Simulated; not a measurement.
**C7H8O2S: one molecule under many settings**

How do the results and run time of C7H8O2S respond when the settings are drawn wide?

The runs use an electronic-structure code, Gaussian basis; the settings change from run to run.

### 1 The relaxed structure

The structure was relaxed beforehand with PBE0-D4 in a triple-zeta def2 set.

SMILES `CS(=O)(=O)c1ccccc1`, 18 atoms, charge 0, spin multiplicity 1.

Atoms are counted from 1 here; the program's logs count them from 0.

Bond lengths: C1–S2 1.771 Å, C1–H11 1.089 Å, C1–H12 1.089 Å, C1–H13 1.091 Å, S2–O3 1.437 Å, S2–O4 1.437 Å, S2–C5 1.769 Å, C5–C6 1.387 Å, C5–C10 1.387 Å, C6–C7 1.386 Å, C6–H14 1.083 Å, C7–C8 1.388 Å, C7–H15 1.084 Å, C8–C9 1.388 Å, C8–H16 1.084 Å, C9–C10 1.386 Å, C9–H17 1.084 Å, C10–H18 1.083 Å. Angles: S2–C1–H11 109.3°, S2–C1–H12 109.3°, S2–C1–H13 105.9°, H11–C1–H12 111.3°, H11–C1–H13 110.4°, H12–C1–H13 110.4°, C1–S2–O3 107.6°, C1–S2–O4 107.6°, C1–S2–C5 103.4°, O3–S2–O4 120.7°, O3–S2–C5 108.1°, O4–S2–C5 108.1°, S2–C5–C6 119.3°, S2–C5–C10 119.3°, C6–C5–C10 121.5°, C5–C6–C7 119.0°, C5–C6–H14 119.6°, C7–C6–H14 121.4° and more.

### 2 r2SCAN/cc-pVTZ-DK

This run has density fitting with def2-universal-jkfit, relativity set to none, the search for lower states set to full.

in.yaml

```yaml
crystal:
  periodic: [false, false, false]
  atoms:
    - {symbol: C, position_ang: [1.335567, -1.968631, -1.211874]}
    - {symbol: S, position_ang: [1.392821, -0.201680, -1.321757]}
    - {symbol: O, position_ang: [2.675755, 0.222330, -0.832396]}
    - {symbol: O, position_ang: [0.951731, 0.165790, -2.639173]}
    - {symbol: C, position_ang: [0.162017, 0.320494, -0.163697]}
    - {symbol: C, position_ang: [-1.144436, 0.495747, -0.595612]}
    - {symbol: C, position_ang: [-2.106393, 0.896707, 0.317358]}
    - {symbol: C, position_ang: [-1.756645, 1.118790, 1.642045]}
    - {symbol: C, position_ang: [-0.444057, 0.949538, 2.060285]}
    - {symbol: C, position_ang: [0.525540, 0.548854, 1.155319]}
    - {symbol: H, position_ang: [0.343278, -2.314887, -1.496689]}
    - {symbol: H, position_ang: [1.585075, -2.274280, -0.197002]}
    - {symbol: H, position_ang: [2.083847, -2.336545, -1.915349]}
    - {symbol: H, position_ang: [-1.387786, 0.338936, -1.639446]}
    - {symbol: H, position_ang: [-3.129653, 1.044050, -0.007251]}
    - {symbol: H, position_ang: [-2.511587, 1.435508, 2.352479]}
    - {symbol: H, position_ang: [-0.173308, 1.138007, 3.092426]}
    - {symbol: H, position_ang: [1.560834, 0.432771, 1.452134]}
basis:
  gaussian: {orbitals: cc-pVTZ-DK, fitting: {mean_field: def2-universal-jkfit}}
hamiltonian: {xc: {name: r2SCAN}, pseudopotentials: {relativity: none}}
scf: {lower_state_search: full}
output: {forces: true}
```

Command:

```bash
> dft run in.yaml --threads 4 --pin off --events-out ev --progress --plain --max-ram 63488MiB --backend cuda --devices 0, --max-vram 37GiB
```

What it wrote (excerpt; [...] marks lines left out):

```text
Functional definition: r2SCAN
  name "r2SCAN"
  cite "Furness, Kaplan, Ning, Perdew & Sun, J. Phys. Chem. Lett. 11, 8208 (2020) doi:10.1021/acs.jpclett.0c02405"
  cite "Furness, Kaplan, Ning, Perdew & Sun, J. Phys. Chem. Lett. 11, 9248 (2020) doi:10.1021/acs.jpclett.0c03077"
  parent r2scan
[...]
951 factors; integrals over basis functions are off by at most 9.3e-1 eV
[...]
mean field -22307.85493493 eV, -819.7985480516 hartree, gradient 5.5e-5 eV, S^2 0.000000; 0 other end points of the search recorded, 0 dependent functions left out
[...]
reference -22307.85494810 eV, -819.7985485354 hartree; 41, 41 occupied and 375, 375 virtual orbitals, 951 factors
WARN: the results are in doubt because the basis set is contracted for relativity, which is off
Total energy: -22307.85494810 eV, -819.7985485354 hartree
Atom 0 at     1.335567    -1.968631    -1.211874 Å, force    -0.026835    -0.434282     0.039205 eV/Å
Atom 1 at     1.392821    -0.201680    -1.321757 Å, force    -0.376373    -0.355201     0.370059 eV/Å
Atom 2 at     2.675755     0.222330    -0.832396 Å, force     1.129864     0.362990     0.432419 eV/Å
Atom 3 at     0.951731     0.165790    -2.639173 Å, force    -0.389622     0.313363    -1.159996 eV/Å
Atom 4 at     0.162017     0.320494    -0.163697 Å, force    -0.179568     0.046357     0.170041 eV/Å
Atom 5 at    -1.144436     0.495747    -0.595612 Å, force    -0.062283    -0.031102    -0.180570 eV/Å
Atom 6 at    -2.106393     0.896707     0.317358 Å, force    -0.172388     0.032036    -0.041489 eV/Å
Atom 7 at    -1.756645     1.118790     1.642045 Å, force    -0.136808     0.056771     0.128847 eV/Å
Atom 8 at    -0.444057     0.949538     2.060285 Å, force     0.032146     0.038569     0.173071 eV/Å
Atom 9 at     0.525540     0.548854     1.155319 Å, force     0.178275    -0.023274     0.071623 eV/Å
Atom 10 at     0.343278    -2.314887    -1.496689 Å, force     0.020570    -0.004936     0.004044 eV/Å
Atom 11 at     1.585075    -2.274280    -0.197002 Å, force    -0.003146    -0.005816    -0.020411 eV/Å
Atom 12 at     2.083847    -2.336545    -1.915349 Å, force    -0.020510     0.013012     0.019345 eV/Å
Atom 13 at    -1.387786     0.338936    -1.639446 Å, force     0.003528    -0.002489     0.005436 eV/Å
Atom 14 at    -3.129653     1.044050    -0.007251 Å, force     0.005272     0.000250     0.002425 eV/Å
Atom 15 at    -2.511587     1.435508     2.352479 Å, force     0.005291    -0.003507    -0.004928 eV/Å
Atom 16 at    -0.173308     1.138007     3.092426 Å, force    -0.002174     0.000027    -0.005364 eV/Å
Atom 17 at     1.560834     0.432771     1.452134 Å, force    -0.005237    -0.002769    -0.003758 eV/Å
Dipole moment:    -0.641467    -0.441630     0.625848 e Å
In doubt: the basis set is contracted for relativity, which is off
```

Run time: 2.9 s. Hardware: 1 × H100 (card shared with other runs) with 4 threads of AMD EPYC 7R13, shared host; peak host memory 0.87 GiB.

Largest force 1.263 eV/Å, dipole 4.80 D. The log holds a warning on this run.

### 3 revPBE/def2-SVP

Set apart from the defaults: atoms shaken by 0.08 Å.

in.yaml

```yaml
crystal:
  periodic: [false, false, false]
  atoms:
    - {symbol: C, position_ang: [1.478735, -1.808118, -1.192893]}
    - {symbol: S, position_ang: [1.372867, -0.181725, -1.282823]}
    - {symbol: O, position_ang: [2.582271, 0.337003, -0.925941]}
    - {symbol: O, position_ang: [0.931751, 0.225590, -2.567374]}
    - {symbol: C, position_ang: [0.052985, 0.174187, -0.031926]}
    - {symbol: C, position_ang: [-0.983014, 0.411141, -0.700470]}
    - {symbol: C, position_ang: [-2.172789, 0.905676, 0.334467]}
    - {symbol: C, position_ang: [-1.712486, 1.130099, 1.592469]}
    - {symbol: C, position_ang: [-0.453410, 0.881891, 1.915308]}
    - {symbol: C, position_ang: [0.658157, 0.519422, 1.251005]}
    - {symbol: H, position_ang: [0.360405, -2.283151, -1.540770]}
    - {symbol: H, position_ang: [1.788761, -2.245018, -0.173662]}
    - {symbol: H, position_ang: [2.038271, -2.341699, -1.997487]}
    - {symbol: H, position_ang: [-1.528540, 0.347494, -1.641813]}
    - {symbol: H, position_ang: [-3.247653, 1.079310, -0.011340]}
    - {symbol: H, position_ang: [-2.576948, 1.502636, 2.307993]}
    - {symbol: H, position_ang: [-0.073808, 1.144473, 3.190082]}
    - {symbol: H, position_ang: [1.597788, 0.463032, 1.492772]}
basis:
  gaussian: {orbitals: def2-SVP}
hamiltonian: {xc: {name: revPBE}}
```

Command:

```bash
> dft run in.yaml --threads 4 --pin off --events-out ev --progress --plain --max-ram 63488MiB --backend cpu
```

What it wrote:

```text
Functional definition: revPBE
  name "revPBE"
  cite "Zhang & Yang, Phys. Rev. Lett. 80, 890 (1998) doi:10.1103/PhysRevLett.80.890"
  cite "Perdew, Burke & Ernzerhof, Phys. Rev. Lett. 77, 3865 (1996) doi:10.1103/PhysRevLett.77.3865"
  parameter kappa = 1.245
  parameter beta = 0.06672455060314922
  exchange = pbe_x(kappa = kappa, mu = beta*pi^2/3)
  correlation = pbe_c(beta = beta)
2061 factors; their error is unknown
mean field evaluation 1: about -22272.8805 eV, gradient 9.9e1 eV
mean field evaluation 2: about -22232.2379 eV, gradient 1.7e2 eV
mean field evaluation 4: about -22293.6142 eV, gradient 1.4e1 eV
mean field evaluation 8: about -22294.0729 eV, gradient 1.8e-1 eV
mean field evaluation 16: about -22293.9616 eV, gradient 5.9e-3 eV
mean field -22293.96164424 eV, -819.2879790358 hartree, gradient 4.7e-5 eV, S^2 0.000000; 0 other end points of the search recorded, 0 dependent functions left out
reference -22293.96169180 eV, -819.2879807837 hartree; 41, 41 occupied and 143, 143 virtual orbitals, 2061 factors
Total energy: -22293.96169180 eV, -819.2879807837 hartree
```

Wall time 1.9 s (4 threads of AMD EPYC 7R13, shared host); peak memory 0.31 GiB.

### 4 SVWN5/aug-cc-pVTZ

Set apart from the defaults: high accuracy.

in.yaml

```yaml
crystal:
  periodic: [false, false, false]
  atoms:
    - {symbol: C, position_ang: [1.335567, -1.968631, -1.211874]}
    - {symbol: S, position_ang: [1.392821, -0.201680, -1.321757]}
    - {symbol: O, position_ang: [2.675755, 0.222330, -0.832396]}
    - {symbol: O, position_ang: [0.951731, 0.165790, -2.639173]}
    - {symbol: C, position_ang: [0.162017, 0.320494, -0.163697]}
    - {symbol: C, position_ang: [-1.144436, 0.495747, -0.595612]}
    - {symbol: C, position_ang: [-2.106393, 0.896707, 0.317358]}
    - {symbol: C, position_ang: [-1.756645, 1.118790, 1.642045]}
    - {symbol: C, position_ang: [-0.444057, 0.949538, 2.060285]}
    - {symbol: C, position_ang: [0.525540, 0.548854, 1.155319]}
    - {symbol: H, position_ang: [0.343278, -2.314887, -1.496689]}
    - {symbol: H, position_ang: [1.585075, -2.274280, -0.197002]}
    - {symbol: H, position_ang: [2.083847, -2.336545, -1.915349]}
    - {symbol: H, position_ang: [-1.387786, 0.338936, -1.639446]}
    - {symbol: H, position_ang: [-3.129653, 1.044050, -0.007251]}
    - {symbol: H, position_ang: [-2.511587, 1.435508, 2.352479]}
    - {symbol: H, position_ang: [-0.173308, 1.138007, 3.092426]}
    - {symbol: H, position_ang: [1.560834, 0.432771, 1.452134]}
basis:
  gaussian: {orbitals: aug-cc-pVTZ}
hamiltonian: {xc: {name: SVWN5}}
accuracy: high
```

Command:

```bash
> dft run in.yaml --threads 4 --pin off --events-out ev --progress --plain --max-ram 63488MiB --backend cuda --devices 0, --max-vram 37GiB
```

What it wrote:

```text
Functional definition: SVWN5
  name "SVWN5"
  cite "Dirac, Proc. Camb. Phil. Soc. 26, 376 (1930) doi:10.1017/S0305004100016108"
  cite "Slater, Phys. Rev. 81, 385 (1951) doi:10.1103/PhysRev.81.385"
  cite "Vosko, Wilk & Nusair, Can. J. Phys. 58, 1200 (1980) doi:10.1139/p80-159"
  exchange = slater_x
  correlation = vwn5_c
9650 factors; integrals over basis functions are off by at most 1.2e-8 eV
mean field evaluation 1: about -22159.0580 eV, gradient 1.2e2 eV
mean field evaluation 2: about -22094.6222 eV, gradient 2.1e2 eV
mean field evaluation 4: about -22187.7891 eV, gradient 2.7e1 eV
mean field evaluation 8: about -22189.3957 eV, gradient 1.2e0 eV
mean field evaluation 16: about -22189.3984 eV, gradient 7.6e-4 eV
mean field -22189.39844650 eV, -815.4453523943 hartree, gradient 3.0e-8 eV, S^2 0.000000; 0 other end points of the search recorded, 0 dependent functions left out
reference -22189.39845502 eV, -815.4453527074 hartree; 41, 41 occupied and 607, 607 virtual orbitals, 9650 factors
Total energy: -22189.39845502 eV, -815.4453527074 hartree
```

Wall time 17 s (1 × H100 (card shared with other runs) with 4 threads of AMD EPYC 7R13, shared host); peak host memory 2.7 GiB.

### 5 wB97X/6-31G*

Edit in.yaml of step 4 so:

```diff
@@ -22,4 +22,4 @@
 basis:
-  gaussian: {orbitals: aug-cc-pVTZ}
-hamiltonian: {xc: {name: SVWN5}}
-accuracy: high
+  gaussian: {orbitals: "6-31G*"}
+hamiltonian: {xc: {name: wB97X}}
+output: {forces: true}
```

Command:

```bash
> dft run in.yaml --threads 4 --pin off --events-out ev --progress --plain --max-ram 63488MiB --backend cpu
```

What it wrote (excerpt; [...] marks lines left out):

```text
Functional definition: wB97X
  name "wB97X"
  cite "Chai & Head-Gordon, J. Chem. Phys. 128, 084106 (2008) doi:10.1063/1.2834918"
  cite "Becke, J. Chem. Phys. 107, 8554 (1997) doi:10.1063/1.475007"
[...]
  # The coefficients of nought are those of the uniform gas.
[...]
      + exact_x_lr(omega)
[...]
      + integral(e_c_pw_opposite_spin*poly(b97_u_opposite, 1, cos1, cos2, cos3, cos4))
1684 factors; integrals over basis functions are off by at most 1.4e-3 eV
416 factors; integrals over basis functions are off by at most 3.4e-6 eV
[...]
mean field -22313.59062834 eV, -820.0093308965 hartree, gradient 6.1e-5 eV, S^2 0.000000; 0 other end points of the search recorded, 0 dependent functions left out
[...]
reference -22313.59060157 eV, -820.0093299127 hartree; 41, 41 occupied and 129, 129 virtual orbitals, 1684 factors
Total energy: -22313.59060157 eV, -820.0093299127 hartree
[...]
Atom 8 at    -0.444057     0.949538     2.060285 Å, force     0.031133     0.019450     0.164138 eV/Å
Atom 9 at     0.525540     0.548854     1.155319 Å, force     0.140067    -0.014874     0.020517 eV/Å
Atom 10 at     0.343278    -2.314887    -1.496689 Å, force    -0.075747    -0.074249    -0.019618 eV/Å
Atom 11 at     1.585075    -2.274280    -0.197002 Å, force     0.018207    -0.071294     0.079086 eV/Å
Atom 12 at     2.083847    -2.336545    -1.915349 Å, force     0.035373    -0.087672    -0.030899 eV/Å
Atom 13 at    -1.387786     0.338936    -1.639446 Å, force    -0.037078    -0.011687    -0.119364 eV/Å
Atom 14 at    -3.129653     1.044050    -0.007251 Å, force    -0.104003     0.014234    -0.031837 eV/Å
Atom 15 at    -2.511587     1.435508     2.352479 Å, force    -0.077077     0.031667     0.072563 eV/Å
Atom 16 at    -0.173308     1.138007     3.092426 Å, force     0.026393     0.018396     0.104898 eV/Å
Atom 17 at     1.560834     0.432771     1.452134 Å, force     0.117689    -0.006756     0.042937 eV/Å
Dipole moment:    -0.680586    -0.472310     0.664120 e Å
```

Wall time 7.5 s (4 threads of AMD EPYC 7R13, shared host); peak memory 0.76 GiB.

Largest force 1.539 eV/Å, dipole 5.10 D.

### 6 BHLYP/aug-cc-pVDZ

Set apart from the defaults: multiplicity 3, a grid of angular degree 11, the search for lower states set to full.

Edit in.yaml of step 5 so:

```diff
@@ -22,4 +22,6 @@
 basis:
-  gaussian: {orbitals: "6-31G*"}
-hamiltonian: {xc: {name: wB97X}}
+  gaussian: {orbitals: aug-cc-pVDZ, final_grid: {core_spheres: 5, valence_spheres: 4, degree: 11}}
+magnetization: {spin_polarized: true, initial_magnetization: 2}
+hamiltonian: {xc: {name: BHLYP}}
+scf: {lower_state_search: full}
 output: {forces: true}
```

Command:

```bash
> dft run in.yaml --threads 4 --pin off --events-out ev --progress --plain --max-ram 63488MiB --backend cuda --devices 0, --max-vram 37GiB
```

What it wrote (excerpt; [...] marks lines left out):

```text
Functional definition: BHLYP
  name "BHLYP"
  cite "Becke, J. Chem. Phys. 98, 1372 (1993) doi:10.1063/1.464304"
  cite "Becke, Phys. Rev. A 38, 3098 (1988) doi:10.1103/PhysRevA.38.3098"
  cite "Lee, Yang & Parr, Phys. Rev. B 37, 785 (1988) doi:10.1103/PhysRevB.37.785"
[...]
3061 factors; integrals over basis functions are off by at most 7.9e-4 eV
[...]
mean field -22307.27784145 eV, -819.7773402574 hartree, gradient 2.2e-5 eV, S^2 2.097826; 13 other end points of the search recorded, 0 dependent functions left out
[...]
reference -22307.27810437 eV, -819.7773499196 hartree; 42, 40 occupied and 264, 266 virtual orbitals, 3061 factors
Total energy: -22307.27810437 eV, -819.7773499196 hartree
Atom 0 at     1.335567    -1.968631    -1.211874 Å, force     0.113910    -0.402117    -0.104591 eV/Å
[...]
Atom 8 at    -0.444057     0.949538     2.060285 Å, force     0.253098    -0.029154     0.049093 eV/Å
Atom 9 at     0.525540     0.548854     1.155319 Å, force     1.154195     0.762691     5.069595 eV/Å
Atom 10 at     0.343278    -2.314887    -1.496689 Å, force     0.015460    -0.014020    -0.021881 eV/Å
Atom 11 at     1.585075    -2.274280    -0.197002 Å, force     0.028431    -0.047468     0.011419 eV/Å
Atom 12 at     2.083847    -2.336545    -1.915349 Å, force    -0.005083     0.005950     0.044842 eV/Å
Atom 13 at    -1.387786     0.338936    -1.639446 Å, force    -0.091486     0.049049     0.103974 eV/Å
Atom 14 at    -3.129653     1.044050    -0.007251 Å, force     0.098903    -0.033242    -0.062441 eV/Å
Atom 15 at    -2.511587     1.435508     2.352479 Å, force     0.087377    -0.005321    -0.028482 eV/Å
Atom 16 at    -0.173308     1.138007     3.092426 Å, force    -0.008153    -0.017153    -0.091731 eV/Å
Atom 17 at     1.560834     0.432771     1.452134 Å, force    -0.126776     0.103145     0.108217 eV/Å
Dipole moment:    -0.781318    -0.465891     0.667432 e Å
```

Run time: 17 s. Hardware: 1 × H100 (card shared with other runs) with 4 threads of AMD EPYC 7R13, shared host; peak host memory 1 GiB.

Largest force 5.255 eV/Å, dipole 5.42 D, ⟨S²⟩ 2.098.

### 7 B2PLYP/cc-pVTZ

Set apart from the defaults: atoms shaken by 0.03 Å, a point charge of -1.00 e beside it.

in.yaml

```yaml
crystal:
  periodic: [false, false, false]
  atoms:
    - {symbol: C, position_ang: [1.346743, -1.945372, -1.177124]}
    - {symbol: S, position_ang: [1.417160, -0.249071, -1.315719]}
    - {symbol: O, position_ang: [2.745864, 0.216550, -0.834560]}
    - {symbol: O, position_ang: [0.959760, 0.180972, -2.645803]}
    - {symbol: C, position_ang: [0.191534, 0.361673, -0.152299]}
    - {symbol: C, position_ang: [-1.115820, 0.487951, -0.635898]}
    - {symbol: C, position_ang: [-2.095625, 0.879902, 0.359231]}
    - {symbol: C, position_ang: [-1.815338, 1.115773, 1.638492]}
    - {symbol: C, position_ang: [-0.460119, 0.949129, 2.077736]}
    - {symbol: C, position_ang: [0.514147, 0.571590, 1.161274]}
    - {symbol: H, position_ang: [0.355592, -2.337533, -1.461501]}
    - {symbol: H, position_ang: [1.536448, -2.291612, -0.172342]}
    - {symbol: H, position_ang: [2.034787, -2.304125, -1.880438]}
    - {symbol: H, position_ang: [-1.389633, 0.348744, -1.670043]}
    - {symbol: H, position_ang: [-3.113569, 1.063117, -0.005684]}
    - {symbol: H, position_ang: [-2.506609, 1.375248, 2.359726]}
    - {symbol: H, position_ang: [-0.189576, 1.181204, 3.089063]}
    - {symbol: H, position_ang: [1.579256, 0.403546, 1.466614]}
basis:
  gaussian: {orbitals: cc-pVTZ, point_charges: [{charge: -1.00, position_ang: [7.539, 0.300, -0.144]}]}
hamiltonian: {xc: {name: B2PLYP}}
output: {forces: true}
```

Same command.

What it wrote (excerpt; [...] marks lines left out):

```text
Functional definition: B2PLYP
  name "B2PLYP"
  cite "Grimme, J. Chem. Phys. 124, 034108 (2006) doi:10.1063/1.2148954"
  cite "Becke, Phys. Rev. A 38, 3098 (1988) doi:10.1103/PhysRevA.38.3098"
  cite "Lee, Yang & Parr, Phys. Rev. B 37, 785 (1988) doi:10.1103/PhysRevB.37.785"
[...]
2411 factors; integrals over basis functions are off by at most 1.0e-3 eV
[...]
mean field -22293.00483587 eV, -819.2528169770 hartree, gradient 6.9e-6 eV, S^2 0.000000; 0 other end points of the search recorded, 0 dependent functions left out
14 core orbitals not correlated: weight in the atoms' cores, before any rotation towards them, 1.000 or more for the frozen orbitals, at most 0.000 for the correlated occupied ones
reference -22293.00502357 eV, -819.2528238747 hartree; 27, 27 occupied and 375, 375 virtual orbitals, 2411 factors
second order -59.48917259 eV of doubles, -0.00000000 eV of singles
[...]
Atom 8 at    -0.460119     0.949129     2.077736 Å, force    -0.787653     0.246115    -0.837386 eV/Å
Atom 9 at     0.514147     0.571590     1.161274 Å, force     1.448248    -0.108329     1.602952 eV/Å
Atom 10 at     0.355592    -2.337533    -1.461501 Å, force     0.291790     0.437386     0.009873 eV/Å
Atom 11 at     1.536448    -2.291612    -0.172342 Å, force     0.431360     0.147316     0.177029 eV/Å
Atom 12 at     2.034787    -2.304125    -1.880438 Å, force     1.240448    -0.654918    -0.790408 eV/Å
Atom 13 at    -1.389633     0.348744    -1.670043 Å, force     0.140171    -0.028617     0.063046 eV/Å
Atom 14 at    -3.113569     1.063117    -0.005684 Å, force     0.341323    -0.248749     0.156086 eV/Å
Atom 15 at    -2.506609     1.375248     2.359726 Å, force    -1.543135     0.601253     1.067496 eV/Å
Atom 16 at    -0.189576     1.181204     3.089063 Å, force     0.055369    -0.101317     0.301014 eV/Å
Atom 17 at     1.579256     0.403546     1.466614 Å, force    -1.147573     0.365236    -0.256516 eV/Å
Dipole moment:    -0.388571    -0.564949     0.624800 e Å
```

Run time: 6 s. Hardware: 1 × H100 (card shared with other runs) with 4 threads of AMD EPYC 7R13, shared host; peak host memory 2.5 GiB.

Largest force 4.392 eV/Å, dipole 4.46 D.

(Part 1 of 2 ends here.)
